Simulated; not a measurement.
**HgF2: a trial structure relaxed**

Where does HgF2 go from the start given, structure listed in a database for this formula (Fm-3m, No. 225)?

Program: an electronic-structure code. Level of theory: DFT PBE, scalar-relativistic, plane waves, PAW. These are calculated values, not measurements.

### Step 1. The structure to begin with

The structure is cubic, space group Fm-3m (No. 225). Conventional cell: a = 5.556 Å, b = 5.556 Å, c = 5.556 Å, α = 90.00°, β = 90.00°, γ = 90.00°. Hg (site symmetry m-3m) is surrounded by 8 F at 2.41 Å. F (site symmetry -43m) is surrounded by 4 Hg at 2.41 Å.

Coordinates:

```xyz
3
Lattice="0.0000 2.7782 2.7782 2.7782 0.0000 2.7782 2.7782 2.7782 0.0000" Properties=species:S:1:pos:R:3 pbc="T T T"
Hg    0.0000    0.0000    0.0000
F     4.1673    4.1673    4.1673
F     1.3891    1.3891    1.3891
```

### Step 2. Probe: one point at the start

input.yaml

```yaml
crystal:
  lattice:
    - [0.0, 2.778180922, 2.778180922]
    - [2.778180922, 0.0, 2.778180922]
    - [2.778180922, 2.778180922, 0.0]
  atoms:
    - { symbol: Hg, position: [0.0, 0.0, 0.0] }
    - { symbol: F, position: [0.75, 0.75, 0.75] }
    - { symbol: F, position: [0.25, 0.25, 0.25] }
basis:
  ecutwfc: 420
kpoints:
  mp_grid: { grid: [6, 6, 6] }
hamiltonian:
  xc: pbe
scf:
  occupations: { method: gaussian, width: 0.1 }
  lower_state_search: "off"
output:
  forces: true
  stress: true
  eigenvalues: true
```

The run is started by

```bash
$ dft run input.yaml --threads 1 --pin off --max-ram 2560MiB --backend cpu --events-out ev --progress --plain --runs-dir out
```

Log (excerpt; [...] marks lines left out):

```text
[...]
SCF converged after 6 iterations
Free energy (F): -15428.784814 eV
[...]
E sigma→0 (E₀):  -15428.784814 eV
Fermi energy:    7.285222 eV
[...]
--- Forces (eV/Å), atoms counted from 1 ---
  atom   1  Hg    -0.00000000     0.00000000    -0.00000000
  atom   2  F     -0.00000000     0.00000000    -0.00000000
  atom   3  F     -0.00000000    -0.00000000     0.00000000
[...]
--- Stress (GPa, compression-positive) ---
        4.548697       0.000000       0.000000
       -0.000000       4.548697      -0.000000
       -0.000000       0.000000       4.548697
  P = ⅓ Tr σ = 4.5487 GPa (45.487 kbar)
--- Band table (eV; the first three rows and the last of 16) ---
  k-point 0: bands = ["-104.3854", "-52.9250", "-52.9250", "-52.9250", "-14.2194", "-13.3267", "1.7259", "1.7259", "1.7259", "3.5517", "3.5517", "5.3786", "5.3786", "5.3786", "6.8102", "6.8102", "6.8102", "7.7487", "18.6461", "18.6461", "18.6461"]
[...]
```

Run time: 0.96 s. Hardware: 1 thread of Arm Neoverse V2, shared host; peak memory 0.28 GiB.

The probe gives pressure 4.5 GPa, largest force 0.00 eV/Å, gap on this mesh 0.94 eV. With stress or forces this large, a rough relaxation on a coarse mesh goes ahead of the careful one.

### Step 3. Rough relaxation on the coarse mesh

input.yaml, as its differences from that of step 2:

```diff
@@ -22 +22,6 @@
   eigenvalues: true
+relax:
+  adjacent_minimum: "off"
+  f_tol: 0.04
+  max_steps: 70
+  cell: { stress_tol: 0.4 }
```

The run is started by

```bash
$ dft run input.yaml --threads 1 --pin off --max-ram 2560MiB --backend cpu --events-out ev --progress --plain --runs-dir out
```

Log:

```text
Warning: RAYON_NUM_THREADS=1 ignored (pool sized by the plan → 1); use --threads N
Engine: dft, aarch64-unknown-linux-gnu
Pseudopotentials: kind: paw
Pseudopotential: Hg, paw, valence charge 20, recommended cutoff 420 eV (normal), Hg.paw
Pseudopotential: F, paw, valence charge 7, recommended cutoff 420 eV (normal), F.paw
Functional definition: PBE
  parameter kappa = 0.804
  parameter beta = 0.06672455060314922
  exchange = pbe_x(kappa = kappa, mu = beta*pi^2/3)
  correlation = pbe_c(beta = beta)
Crystal: 3 atoms, lattice volume = 42.886 Å³
Basis set: ecut = 420 eV, 869 PW (Γ), exchange–correlation on 54×54×54 points (8 copies of the dense FFT grid, shifted against one another)
Bands: 21, of which v1, the nominal top of the filled ones, is band 17 counted from 1 (16 counted from 0)
Symmetry: 48 space group operations
Space group: Fm-3m (ITA 225), of the structure as read, at distance tolerance 3.5e-5 Å
k-points: 16 of 216
Non-local potential: Hg, projectors of the file, l = 0: 3, l = 1: 2, l = 2: 2, l = 3: 1
Non-local potential: F, projectors of the file, l = 0: 2, l = 1: 2, l = 2: 1
PAW form: soft (Blöchl's): semilocal exchange-correlation on the pseudo side does not see the compensation charge
PAW one-centre angular grid: Hg, 590 points (default); XC on 64 Gauss nodes
PAW one-centre angular grid: F, 110 points (default); XC on 64 Gauss nodes
Initial density: superposition of atomic densities (neutral atoms: chi_scale 0, normalization atom), corrected by the library's trained network
Initial wavefunctions: pseudopotential atomic-orbital guess
Functional: x = pbe(κ = 0.804, μ = 0.2195149727645171), c = pbe(β = 0.06672455060314922)
SCF iter   1: F=—  HF=-15428.783097 eV  |F-HF|=—  |Δ(HF+E_count)|=         —  Δρ=6.93e-4  dr2=5.82e-5  ethr=1.77e-3  ⟨swp⟩=5.4  Hψ=1343  notcnv=0
preconditioner: auto → none  [insulator: Δε(μ)=0.941 eV  Ē_g=14.951 eV  σ=0.100 eV  W_gap=1.00  n_scr=14 (ndim 8)  ℏωp=28.9 eV  f_vac=0.144  D(μ)=0.00/eV (n_scr^D=0)  ε∞_Penn≈4.7]
SCF iter   2: F=—  HF=-15428.784695 eV  |F-HF|=—  |Δ(HF+E_count)|=   1.60e-3  Δρ=5.52e-4  dr2=6.62e-5  ethr=1.71e-7  ⟨swp⟩=3.0  Hψ=895  notcnv=0
SCF iter   3: F=—  HF=-15428.784736 eV  |F-HF|=—  |Δ(HF+E_count)|=   4.12e-5  Δρ=2.25e-4  dr2=2.85e-6  ethr=1.71e-7  ⟨swp⟩=2.1  Hψ=496  notcnv=0
SCF iter   4: F=—  HF=-15428.784811 eV  |F-HF|=—  |Δ(HF+E_count)|=   7.56e-5  Δρ=6.62e-5  dr2=9.19e-7  ethr=8.40e-9  ⟨swp⟩=2.0  Hψ=544  notcnv=0
iter 5 did not close the SCF: its close was put off for the readings that it lacked (scf_convergence_deferred on its scf_iter line)
SCF iter   5: F=-15428.784814 eV  HF=-15428.784814 eV  |F-HF|=4.84e-8  |Δ(HF+E_count)|=   2.82e-6  Δρ=1.46e-5  dr2=7.17e-8  ethr=2.70e-9  ⟨swp⟩=2.0  Hψ=512  notcnv=0
SCF iter   6: F=-15428.784814 eV  HF=-15428.784814 eV  |F-HF|=2.73e-9  |Δ(HF+E_count)|=   5.13e-9  Δρ=3.15e-6  dr2=3.64e-9  ethr=2.11e-10  ⟨swp⟩=2.0  Hψ=1178  notcnv=0
SCF 1 converged in 6 iterations: F = -15428.784814 eV  dr2 = 3.64e-9
relax step   1: F+E_penalty+E_count = -15428.78481416 eV  Δ(F+E_penalty+E_count) = +0.000e0 eV  max|allowed force component| = 3.084e-18 eV/Å  Δτ_max = 0.0000 Å  P = +4.549 GPa  Ω = 42.886 Å³  (6 SCF iters, dr2 threshold 1.00e-7 eV, accepted)
Crystal: 3 atoms, lattice volume = 45.244 Å³
Basis set: ecut = 420 eV, 893 PW (Γ), exchange–correlation on 54×54×54 points (8 copies of the dense FFT grid, shifted against one another)
Initial density: handed on by an earlier stage of this run
Initial wavefunctions: those handed on with the density
iter 1 solved again at ethr=7.44e-5 eV; its pass at ethr=3.10e-3 eV (dr2=2.53e-2 eV) is discarded
SCF iter   1: F=—  HF=-15428.809533 eV  |F-HF|=—  |Δ(HF+E_count)|=         —  Δρ=5.94e-3  dr2=2.45e-2  ethr=7.44e-5  ⟨swp⟩=1.0  Hψ=1723  notcnv=0
preconditioner: auto → none  [insulator: Δε(μ)=0.945 eV  Ē_g=14.550 eV  σ=0.100 eV  W_gap=1.00  n_scr=14 (ndim 8)  ℏωp=28.1 eV  f_vac=0.158  D(μ)=0.00/eV (n_scr^D=0)  ε∞_Penn≈4.7]
SCF iter   2: F=—  HF=-15428.802869 eV  |F-HF|=—  |Δ(HF+E_count)|=   6.66e-3  Δρ=5.90e-3  dr2=8.39e-3  ethr=7.21e-5  ⟨swp⟩=2.1  Hψ=559  notcnv=0
SCF iter   3: F=—  HF=-15428.800828 eV  |F-HF|=—  |Δ(HF+E_count)|=   2.04e-3  Δρ=1.50e-3  dr2=6.58e-4  ethr=2.47e-5  ⟨swp⟩=2.6  Hψ=632  notcnv=0
SCF iter   4: F=—  HF=-15428.800624 eV  |F-HF|=—  |Δ(HF+E_count)|=   2.04e-4  Δρ=4.82e-4  dr2=5.20e-5  ethr=1.94e-6  ⟨swp⟩=1.9  Hψ=509  notcnv=0
SCF iter   5: F=—  HF=-15428.800498 eV  |F-HF|=—  |Δ(HF+E_count)|=   1.26e-4  Δρ=7.78e-5  dr2=1.25e-6  ethr=1.53e-7  ⟨swp⟩=2.1  Hψ=527  notcnv=0
SCF iter   6: F=-15428.800499 eV  HF=-15428.800499 eV  |F-HF|=1.03e-8  |Δ(HF+E_count)|=   1.03e-6  Δρ=6.93e-6  dr2=1.45e-8  ethr=8.82e-10  ⟨swp⟩=5.1  Hψ=1407  notcnv=0
SCF 2 converged in 6 iterations: F = -15428.800499 eV  dr2 = 1.45e-8
relax step   2: F+E_penalty+E_count = -15428.80049911 eV  Δ(F+E_penalty+E_count) = -1.568e-2 eV  max|allowed force component| = 3.585e-17 eV/Å  Δτ_max = 0.0000 Å  P = -1.026 GPa  Ω = 45.244 Å³  energy of the carried Pulay correction = -8.478e-3 eV  (6 SCF iters, dr2 threshold 3.00e-7 eV, accepted)
Crystal: 3 atoms, lattice volume = 44.790 Å³
iter 1 solved again at ethr=3.45e-6 eV; its pass at ethr=3.10e-3 eV (dr2=1.17e-3 eV) is discarded
SCF iter   1: F=—  HF=-15428.804077 eV  |F-HF|=—  |Δ(HF+E_count)|=         —  Δρ=1.11e-3  dr2=8.30e-4  ethr=3.45e-6  ⟨swp⟩=2.1  Hψ=1585  notcnv=0
preconditioner: auto → none  [insulator: Δε(μ)=0.932 eV  Ē_g=14.629 eV  σ=0.100 eV  W_gap=1.00  n_scr=14 (ndim 8)  ℏωp=28.3 eV  f_vac=0.152  D(μ)=0.00/eV (n_scr^D=0)  ε∞_Penn≈4.7]
SCF iter   2: F=—  HF=-15428.803861 eV  |F-HF|=—  |Δ(HF+E_count)|=   2.16e-4  Δρ=1.09e-3  dr2=2.83e-4  ethr=2.44e-6  ⟨swp⟩=2.0  Hψ=503  notcnv=0
SCF iter   3: F=—  HF=-15428.803649 eV  |F-HF|=—  |Δ(HF+E_count)|=   2.12e-4  Δρ=2.81e-4  dr2=2.16e-5  ethr=8.33e-7  ⟨swp⟩=2.0  Hψ=534  notcnv=0
SCF iter   4: F=—  HF=-15428.803643 eV  |F-HF|=—  |Δ(HF+E_count)|=   6.70e-6  Δρ=8.87e-5  dr2=1.65e-6  ethr=6.34e-8  ⟨swp⟩=1.6  Hψ=490  notcnv=0
SCF iter   5: F=-15428.803642 eV  HF=-15428.803642 eV  |F-HF|=2.61e-8  |Δ(HF+E_count)|=   2.40e-7  Δρ=1.39e-5  dr2=3.67e-8  ethr=8.82e-10  ⟨swp⟩=5.0  Hψ=1417  notcnv=0
SCF 3 converged in 5 iterations: F = -15428.803642 eV  dr2 = 3.67e-8
relax step   3: F+E_penalty+E_count = -15428.80364246 eV  Δ(F+E_penalty+E_count) = -3.143e-3 eV  max|allowed force component| = 4.934e-17 eV/Å  Δτ_max = 0.0000 Å  P = -0.061 GPa  Ω = 44.790 Å³  energy of the carried Pulay correction = -6.884e-3 eV  (5 SCF iters, dr2 threshold 3.00e-7 eV, accepted)
Initial wavefunctions: pseudopotential atomic-orbital guess (no wavefunctions were taken with the density)
iter 1 solved again at ethr=1.58e-7 eV; its pass at ethr=3.10e-3 eV (dr2=5.39e-5 eV) is discarded
SCF iter   1: F=—  HF=-15428.812207 eV  |F-HF|=—  |Δ(HF+E_count)|=         —  Δρ=5.50e-4  dr2=1.97e-5  ethr=1.58e-7  ⟨swp⟩=3.0  Hψ=2258  notcnv=0
preconditioner: auto → none  [insulator: Δε(μ)=0.934 eV  Ē_g=14.628 eV  σ=0.100 eV  W_gap=1.00  n_scr=14 (ndim 8)  ℏωp=28.3 eV  f_vac=0.154  D(μ)=0.00/eV (n_scr^D=0)  ε∞_Penn≈4.7]
SCF iter   2: F=—  HF=-15428.812411 eV  |F-HF|=—  |Δ(HF+E_count)|=   2.04e-4  Δρ=2.47e-4  dr2=1.01e-5  ethr=5.78e-8  ⟨swp⟩=2.0  Hψ=544  notcnv=0
SCF iter   3: F=—  HF=-15428.812485 eV  |F-HF|=—  |Δ(HF+E_count)|=   7.45e-5  Δρ=1.51e-4  dr2=2.11e-6  ethr=2.97e-8  ⟨swp⟩=2.1  Hψ=484  notcnv=0
SCF iter   4: F=—  HF=-15428.812527 eV  |F-HF|=—  |Δ(HF+E_count)|=   4.16e-5  Δρ=1.38e-5  dr2=2.29e-8  ethr=6.21e-9  ⟨swp⟩=2.0  Hψ=544  notcnv=0
SCF iter   5: F=-15428.812527 eV  HF=-15428.812527 eV  |F-HF|=1.31e-8  |Δ(HF+E_count)|=   3.25e-7  Δρ=3.60e-6  dr2=1.90e-9  ethr=5.65e-12  ⟨swp⟩=2.3  Hψ=1356  notcnv=0
SCF 4 converged in 5 iterations: F = -15428.812527 eV  dr2 = 1.90e-9
relax step   4: F+E_penalty+E_count = -15428.81252738 eV  Δ(F+E_penalty+E_count) = -8.885e-3 eV  max|allowed force component| = 4.356e-17 eV/Å  Δτ_max = 0.0000 Å  P = +0.313 GPa  Ω = 44.790 Å³  stress off target by 3.13e-1 GPa  SCF on the basis re-selected at this cell (its energy is not comparable with the rows above)  (5 SCF iters)
basis re-selected at this cell: Δ(F+E_penalty+E_count) = -8.885e-3 eV, ΔP = +0.374 GPa vs the last step (what re-selecting the basis moved, of the pressure what is left beyond the Pulay correction that the steps carried, after the strain that the cell walked since its last selection, with what the two solves' SCF thresholds leave and, on support functions, any second-order correction that the steps lacked; it is no measure of the basis error at this ecutwfc). This SCF's stress stands 3.13e-1 GPa from its target on what of the cell is left free (relax.cell.stress_tol is 4.00e-1 GPa) and its largest allowed force component is 4.36e-17 eV/Å (relax.f_tol is 4.00e-2 eV/Å): within both
SCF converged after 5 iterations
Free energy (F): -15428.812527 eV
Harris-Foulkes:  -15428.812527 eV  (|F-HF|=1.31e-8)
Internal energy: -15428.812527 eV  (E = F + TS)
E sigma→0 (E₀):  -15428.812527 eV
Fermi energy:    6.507924 eV
--- Per-component energies (eV) ---
  E_band       = -510.275597
  E_kinetic    = 1011.324426
  E_local      = -3920.995393  (includes V_loc(G=0)·N_el)
  E_nonlocal   = 224.390578
  E_hartree    = 1604.337706
  E_xc         = -376.478542
  E_vxc        = -462.132674  (∫ρ·V_xc dr)
  E_paw        = -10345.403203  (= ΣΔE_a)
  E_vpaw       = -571.544583  (= ΣTr[D̂ρ^β])
  E_aug_tail   = 0.004742  (compensation charges beyond the density's cutoff)
  E_ewald      = -3625.992842
  E_smearing   = -0.000000  (= −TS)
  E_closure    = -0.000000  (closes the sum)
  Σ components = -15428.812527   (vs F -15428.812527, Δ=0.00e0)
--- Forces (eV/Å), atoms counted from 1 ---
  atom   1  Hg    -0.00000000     0.00000000     0.00000000
  atom   2  F      0.00000000     0.00000000     0.00000000
  atom   3  F     -0.00000000    -0.00000000    -0.00000000
  max |Σ_I F_I| component: 1.16e-17 eV/Å
--- Stress (GPa, compression-positive) ---
        0.312579      -0.000000      -0.000000
       -0.000000       0.312579      -0.000000
       -0.000000      -0.000000       0.312579
  P = ⅓ Tr σ = 0.3126 GPa (3.126 kbar)
--- Band table (eV; the first three rows and the last of 16) ---
  k-point 0: bands = ["-105.1234", "-53.6562", "-53.6562", "-53.6562", "-14.6641", "-13.8707", "1.2511", "1.2511", "1.2511", "2.8524", "2.8524", "4.8258", "4.8258", "4.8258", "6.0350", "6.0350", "6.0350", "6.9690", "17.7897", "17.7897", "17.7897"]
  k-point 1: bands = ["-105.1234", "-53.6566", "-53.6563", "-53.6563", "-14.5984", "-13.9239", "1.3608", "1.3608", "1.5452", "2.8002", "2.8002", "4.0411", "4.7503", "4.7503", "5.6803", "5.9815", "5.9815", "8.0245", "16.4416", "18.1087", "18.1087"]
  k-point 2: bands = ["-105.1234", "-53.6574", "-53.6564", "-53.6564", "-14.4357", "-14.0588", "1.5669", "1.5669", "2.3248", "2.8125", "2.8125", "3.1638", "4.4192", "4.4192", "4.7171", "5.9533", "5.9533", "9.6516", "14.9545", "18.7892", "18.7892"]
  k-point 15: bands = ["-105.1234", "-53.6576", "-53.6571", "-53.6568", "-14.2677", "-14.1773", "1.4953", "2.2825", "2.4224", "2.4657", "2.6677", "3.1813", "3.9471", "4.0919", "5.1470", "5.2784", "5.9693", "11.0978", "15.5763", "17.0479", "17.5559"]
--- Relaxed structure (3 steps of the walk, 3 accepted, 1 SCFs on fresh bases) ---
  F+E_penalty+E_count = -15428.81252738 eV   max|allowed force component| = 4.356e-17 eV/Å   (the final SCF, on the basis selected at the relaxed cell)
  cell:  # Å, volume = 44.7904 Å³
    - [4.0762976263164716e-34, 2.818717580491219, 2.818717580491219]
    - [2.818717580491219, 3.3119918213821335e-34, 2.818717580491219]
    - [2.818717580491219, 2.818717580491219, 7.643058049343383e-35]
  atoms:
    - { symbol: Hg, position: [-7.50853242261429e-35, 1.422724726921726e-34, 4.981116179378065e-35] }
    - { symbol: F, position: [0.75, 0.75, 0.75] }
    - { symbol: F, position: [0.25, 0.25, 0.25] }
```

Wall time 3.9 s (1 thread of Arm Neoverse V2, shared host); peak memory 0.29 GiB.

Relaxation path:

| step | E - E(step 1) (eV/cell) | largest force component (eV/Å) | pressure (GPa) | volume (Å³) |
| --- | --- | --- | --- | --- |
| 1 | 0.0000 | 0.0000 | 4.55 | 42.89 |
| 2 | -0.0157 | 0.0000 | -1.03 | 45.24 |
| 3 | -0.0188 | 0.0000 | -0.06 | 44.79 |
| 4 | -0.0277 | 0.0000 | 0.31 | 44.79 |

Step 1 is the start. Step 4 repeats the geometry before it on a plane-wave basis chosen anew for that cell, so its energy need not be comparable with the rows above.

Lengths and angles in the start's conventional setting:

|  | before | after | change |
| --- | --- | --- | --- |
| a (Å) | 5.556 | 5.637 | +1.5 % |
| b (Å) | 5.556 | 5.637 | +1.5 % |
| c (Å) | 5.556 | 5.637 | +1.5 % |
| volume (Å³/atom) | 14.30 | 14.93 | +4.4 % |
| shortest distance (Å) | 2.406 | 2.441 | +1.5 % |
| space group (0.01 Å) | Fm-3m | Fm-3m | same |

The run keeps the 48 symmetry operations of the start, so it could not have lowered the symmetry.

(Part 1 of 2 ends here.)
